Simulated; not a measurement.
**Ta: response to strain**

Ta is deformed so: equal xy, yz and zx engineering shear strains of -1 %. What stress and forces result, by LAPW, PAW and all-electron datasets made for the crystal?

Method: DFT PBEsol, scalar-relativistic.

## Step 1: Starting point

Symmetry: Im-3m, No. 229, cubic system. Conventional cell: a = 3.303 Å, b = 3.303 Å, c = 3.303 Å, α = 90.00°, β = 90.00°, γ = 90.00°. Ta (site symmetry m-3m) has 8 Ta at 2.86 Å as nearest neighbours.

Coordinates:

```xyz
1
Lattice="-1.6513 1.6513 1.6513 1.6513 -1.6513 1.6513 1.6513 1.6513 -1.6513" Properties=species:S:1:pos:R:3 pbc="T T T"
Ta    0.0000    0.0000    0.0000
```

## Step 2: After the deformation

Space group Im-3m before, R-3m after.

## Step 3: All-electron LAPW

input.yaml reads:

```yaml
crystal:
  lattice:
    - [-1.6677928, 1.65128, 1.65128]
    - [1.65128, -1.6677928, 1.65128]
    - [1.65128, 1.65128, -1.6677928]
  atoms:
    - { symbol: Ta, position: [0.0, 0.0, 0.0] }
kpoints:
  mp_grid: { grid: [15, 15, 15] }
  band_path:
    path:
      - [0.0, 0.0, 0.0]
      - [0.0, 0.0, 0.5]
      - [-0.5, 0.5, 0.5]
      - [-0.7524689983, 0.2475310017, 0.2475310017]
      - [0.2475310017, 0.2475310017, 0.2475310017]
      - [0.0, 0.0, 0.0]
      - [-0.5, 0.0, 0.5]
    npoints: 5
scf:
  occupations: { method: fermi_dirac, width: 0.05 }
hamiltonian:
  xc: pbesol
  pseudopotentials: { kind: all_electron, lapw: { basis_error: 0.00025 } }
output:
  forces: true
  stress: true
  eigenvalues: true
```

Command:

```sh
$ dft run input.yaml --threads 1 --pin off --max-ram 3072MiB --backend cpu --events-out ev --progress --plain --runs-dir out
```

Standard output, shortened:

```text
LAPW: plane waves up to 9.062 Å⁻¹, error target 2.5e-4 eV per atom; small_component_spin mean_spin; Ta in spheres of 1.416 Å, 43 of its electrons in bands, Dirac shells []
[...]
Pseudopotentials: kind: all_electron
Pseudopotential: Ta, LAPW, valence charge 43, Koelling and Harmon's equation, gaussian nucleus
Functional definition: PBEsol
[...]
Crystal: 1 atoms, lattice volume = 18.009 Å³
Basis set: ecut = 312.84231134448316 eV, 225 PW (Γ), exchange–correlation at level 2
Bands: 26, of which v1, the nominal top of the filled ones, is band 22 counted from 1 (21 counted from 0)
Symmetry: 12 space group operations
Space group: R-3m (ITA 166), of the structure as read, at distance tolerance 2.6e-5 Å
k-points: 344 of 3375
[...]
SCF iter   1: F=—  HF=-424443.532415 eV  |F-HF|=—  |Δ(HF+E_count)|=         —  Δρ=2.71e-2  dr2=8.87e-2  ethr=2.06e-4  ⟨swp⟩=2.9  Hψ=55432  notcnv=0
[...]
the basis was enlarged: its passes take 996.7 KiB over the memory plan, 1 of 1 planned eigensolver slots
[...]
SCF iter   8: F=-424443.376954 eV  HF=-424443.376954 eV  |F-HF|=7.86e-9  |Δ(HF+E_count)|=   6.69e-9  Δρ=8.70e-6  dr2=9.59e-9  ethr=8.67e-10  ⟨swp⟩=2.0  Hψ=26745  notcnv=0
[...]
NSCF: frozen V_eff on 31 k-points
SCF converged after 8 iterations
Free energy (F): -424443.376954 eV
[...]
E sigma→0 (E₀):  -424443.371717 eV
Entropy (-TS):   -0.010474 eV (-10.474 meV/atom)
Fermi energy:    24.640778 eV
[...]
--- Forces (eV/Å), atoms counted from 1 ---
  atom   1  Ta     0.00000000    -0.00000000     0.00000000
[...]
--- Stress (GPa, compression-positive) ---
       -4.069756       0.682165       0.682165
        0.682165      -4.069756       0.682165
        0.682165       0.682165      -4.069756
  P = ⅓ Tr σ = -4.0698 GPa (-40.698 kbar)
--- Band table (eV; the first three rows and the last of 344) ---
  k-point 0: bands = ["-369.3149", "-369.3149", "-369.3128", "-191.1000", "-191.1000", "-191.0832", "-191.0832", "-191.0799", "-42.4197", "-8.3754", "-8.3754", "-8.3268", "5.8080", "5.8095", "5.8095", "5.8596", "5.8596", "5.8618", "5.9132", "16.7309", "25.1969", "25.4334", "25.4334", [...]
[...]
```

It took 44 s on 1 thread of Intel Xeon Platinum 8488C (Sapphire Rapids), shared host; peak memory 0.76 GiB.

This run gives: pressure -4.07 GPa; no gap.

## Step 4: PAW on the default files

input.yaml reads:

```yaml
crystal:
  lattice:
    - [-1.6677928, 1.65128, 1.65128]
    - [1.65128, -1.6677928, 1.65128]
    - [1.65128, 1.65128, -1.6677928]
  atoms:
    - { symbol: Ta, position: [0.0, 0.0, 0.0] }
kpoints:
  mp_grid: { grid: [15, 15, 15] }
scf:
  occupations: { method: fermi_dirac, width: 0.05 }
hamiltonian:
  xc: pbesol
  pseudopotentials: { kind: paw }
output:
  forces: true
  stress: true
  eigenvalues: true
  efg: { contact_densities: true }
  write_density: true
  write_potential: true
  elf: true
  volumetric_format: npy
```

Command:

```sh
$ dft run input.yaml --threads 1 --pin off --max-ram 3072MiB --backend cpu --events-out ev --progress --plain --runs-dir out
```

Standard output, shortened:

```text
Ta: output.efg is read without spin–orbit coupling, which moves field gradients at and beside such atoms by some per cent and up to a factor of two; PAW files take it under magnetization.noncollinear and magnetization.spin_orbit
[...]
Pseudopotentials: kind: paw
Pseudopotential: Ta, paw, valence charge 13, recommended cutoff 420 eV (normal)
Functional definition: PBEsol
[...]
Crystal: 1 atoms, lattice volume = 18.009 Å³
Basis set: ecut = 420 eV, 369 PW (Γ), exchange–correlation on 40×40×40 points (8 copies of the dense FFT grid, shifted against one another)
Bands: 11, of which v1, the nominal top of the filled ones, is band 7 counted from 1 (6 counted from 0)
Symmetry: 12 space group operations
Space group: R-3m (ITA 166), of the structure as read, at distance tolerance 2.6e-5 Å
k-points: 344 of 3375
[...]
SCF converged after 6 iterations
Free energy (F): -9806.498296 eV
[...]
E sigma→0 (E₀):  -9806.493055 eV
Entropy (-TS):   -0.010481 eV (-10.481 meV/atom)
Fermi energy:    18.473114 eV
[...]
--- Forces (eV/Å), atoms counted from 1 ---
  atom   1  Ta    -0.00000000     0.00000000    -0.00000000
[...]
--- Stress (GPa, compression-positive) ---
       -3.990270       0.684895       0.684895
        0.684895      -3.990270       0.684895
        0.684895       0.684895      -3.990270
  P = ⅓ Tr σ = -3.9903 GPa (-39.903 kbar)
--- PAW observables at the nuclei: V_zz in 10²¹ V/m², potentials from the cell's mean, atoms counted from 1 ---
  atom   1  Ta V_zz =    +1.555717   η = 0.0000   by run symmetry: allowed
            electrostatic potential = -14501.642238 V   contact ρ = 8144252.570656 e/Å³
--- Band table (eV; the first three rows and the last of 344) ---
  k-point 0: bands = ["-48.5673", "-14.5248", "-14.5248", "-14.4759", "10.5646", "19.0344", "19.2710", "19.2710", "22.4729", "22.4729", "32.9344"]
[...]
```

Run time: 4.8 s. Hardware: 1 thread of Intel Xeon Platinum 8488C (Sapphire Rapids), shared host; peak memory 0.47 GiB.

This run gives: pressure -3.99 GPa; no gap; Vzz Ta 1.56 (η = 0.00) (10²¹ V/m²).

The fields are shown in the conventional cell of this run's space group, carried over from its grid by interpolation.

Density in a lattice plane of the grid's cell (edges 4.69 and 2.83 Å, at 0.000 of the third edge), which holds Ta.

Values in e/Å³, 8 rows by 12 columns:
```
4.37 3.90 1.24 0.32 0.24 0.23 0.23 0.23 0.24 0.32 1.24 3.90
2.54 1.68 0.51 0.26 0.24 0.25 0.26 0.25 0.24 0.26 0.51 1.68
0.57 0.43 0.28 0.24 0.24 0.27 0.29 0.27 0.24 0.24 0.28 0.43
0.32 0.29 0.25 0.23 0.24 0.28 0.30 0.28 0.24 0.23 0.25 0.29
0.57 0.43 0.28 0.24 0.24 0.27 0.29 0.27 0.24 0.24 0.28 0.43
2.54 1.68 0.51 0.26 0.24 0.25 0.26 0.25 0.24 0.26 0.51 1.68
4.37 3.90 1.24 0.32 0.24 0.23 0.23 0.23 0.24 0.32 1.24 3.90
3.10 4.52 1.83 0.36 0.25 0.23 0.22 0.23 0.25 0.36 1.83 4.52
```
Columns run along the first of these edges and rows up along the second, over one cell in 12 and 8 even steps from the bottom left corner. Atoms in the plane (fractional): Ta at (0.00, 0.00).

ELF in the same plane.

Ten even steps from ' ' (0.00) to '@' (0.74):
```
::==%%@@##--::==******++++++******==::--##@@%%==
%%@@@@%%++::--++****++======++****++--::++%%@@@@
@@%%##++::::==++**++++======++++**++==::::++##%%
++==--::::==++****++==========++****++==::::--==
--------==********++==========++********==------
======++**######**++==========++**######**++====
--------==********++==========++********==------
++==--::::==++****++==========++****++==::::--==
@@%%##++::::==++**++++======++++**++==::::++##%%
%%@@@@%%++::--++****++======++****++--::++%%@@@@
::==%%@@##--::==******++++++******==::--##@@%%==
  ..##@@%%==::==******++++++******==::==%%@@##..
```
Columns run along the first of these edges and rows up along the second, over one cell in 24 and 12 even steps from the bottom left corner. Atoms in the plane (fractional): Ta at (0.00, 0.00).

Both are smooth fields of the valence electrons: close to the nuclei they are not physical.

Outside the cores ELF peaks at 0.55 between the atoms, 1.8 Å from Ta.

## Step 5: Datasets made for this crystal

input.yaml: that of step 4 with these lines changed.

```diff
@@ -13,3 +13,3 @@
   xc: pbesol
-  pseudopotentials: { kind: paw }
+  pseudopotentials: { kind: all_electron, datasets: crystal }
 output:
@@ -19,5 +19 @@
   efg: { contact_densities: true }
-  write_density: true
-  write_potential: true
-  elf: true
-  volumetric_format: npy
```

Command:

```sh
$ dft run input.yaml --threads 1 --pin off --max-ram 3072MiB --backend cpu --events-out ev --progress --plain --runs-dir out
```

Standard output, shortened:

```text
[...]
Ta: output.efg is read without spin–orbit coupling, which moves field gradients at and beside such atoms by some per cent and up to a factor of two; PAW files take it under magnetization.noncollinear and magnetization.spin_orbit
[...]
Pseudopotentials: kind: all_electron
Pseudopotential: Ta, paw, valence charge 27, recommended cutoff 240 eV (normal), Koelling and Harmon's equation, gaussian nucleus
Functional definition: PBEsol
[...]
Crystal: 1 atoms, lattice volume = 18.009 Å³
Basis set: ecut = 240 eV, 141 PW (Γ), exchange–correlation on 30×30×30 points (8 copies of the dense FFT grid, shifted against one another)
Bands: 11, of which v1, the nominal top of the filled ones, is band 7 counted from 1 (6 counted from 0)
Symmetry: 12 space group operations
Space group: R-3m (ITA 166), of the structure as read, at distance tolerance 2.6e-5 Å
k-points: 344 of 3375
[...]
Fermi energy:    24.640798 eV
[...]
  The terms above E_closure are by the made datasets' own strengths, without shells solved beside the bands.
--- Forces (eV/Å), atoms counted from 1 ---
  atom   1  Ta     0.00000000    -0.00000000    -0.00000000
[...]
--- Stress (GPa, compression-positive) ---
       -4.068164       0.681531       0.681531
        0.681531      -4.068164       0.681531
        0.681531       0.681531      -4.068164
  P = ⅓ Tr σ = -4.0682 GPa (-40.682 kbar)
  It holds what live shells' own plane waves past their cutoff add
--- PAW observables at the nuclei: V_zz in 10²¹ V/m², potentials from the cell's mean, atoms counted from 1 ---
  atom   1  Ta V_zz =    +1.391657   η = 0.0000   by run symmetry: allowed
            electrostatic potential = -14498.811893 V   contact ρ = 8140274.423604 e/Å³
--- Band table (eV; the first three rows and the last of 344) ---
  k-point 0: bands = ["-42.4196", "-8.3753", "-8.3753", "-8.3269", "16.7309", "25.1969", "25.4335", "25.4335", "28.6350"]
[...]
```

It took 24 s on 1 thread of Intel Xeon Platinum 8488C (Sapphire Rapids), shared host; peak memory 0.79 GiB.

This run gives: pressure -4.07 GPa; no gap; Vzz Ta 1.39 (η = 0.00) (10²¹ V/m²).

## Step 6: Stress and forces compared

Stress (GPa, compression positive):

```tsv
method	xx	yy	zz	yz	xz	xy
LAPW	-4.07	-4.07	-4.07	0.68	0.68	0.68
PAW	-3.99	-3.99	-3.99	0.68	0.68	0.68
crystal datasets	-4.07	-4.07	-4.07	0.68	0.68	0.68
```

| method | pressure (GPa) | Vzz Ta (10²¹ V/m²) | SCF cycles, all passes |
| --- | --- | --- | --- |
| LAPW | -4.07 | – | 8 |
| PAW | -3.99 | 1.56 | 6 |
| crystal datasets | -4.07 | 1.39 | 7 |

## Step 7: Outcome

| quantity | value |
| --- | --- |
| pressure | LAPW -4.07, PAW -3.99, crystal datasets -4.07 GPa |
| largest shear or deviatoric stress (LAPW) | 0.68 GPa |

In words: The largest part of the stress beyond the pressure is 0.68 GPa in size. No run of the undeformed cell stands beside it, so the pressure holds what the given cell had before the change. PAW: stress within 0.08 GPa of LAPW. Crystal datasets: stress within 0.01 GPa of LAPW. Spin-orbit coupling is left out, though the cell holds Ta; in elements this heavy it can shift bands and gaps by tenths of an eV.
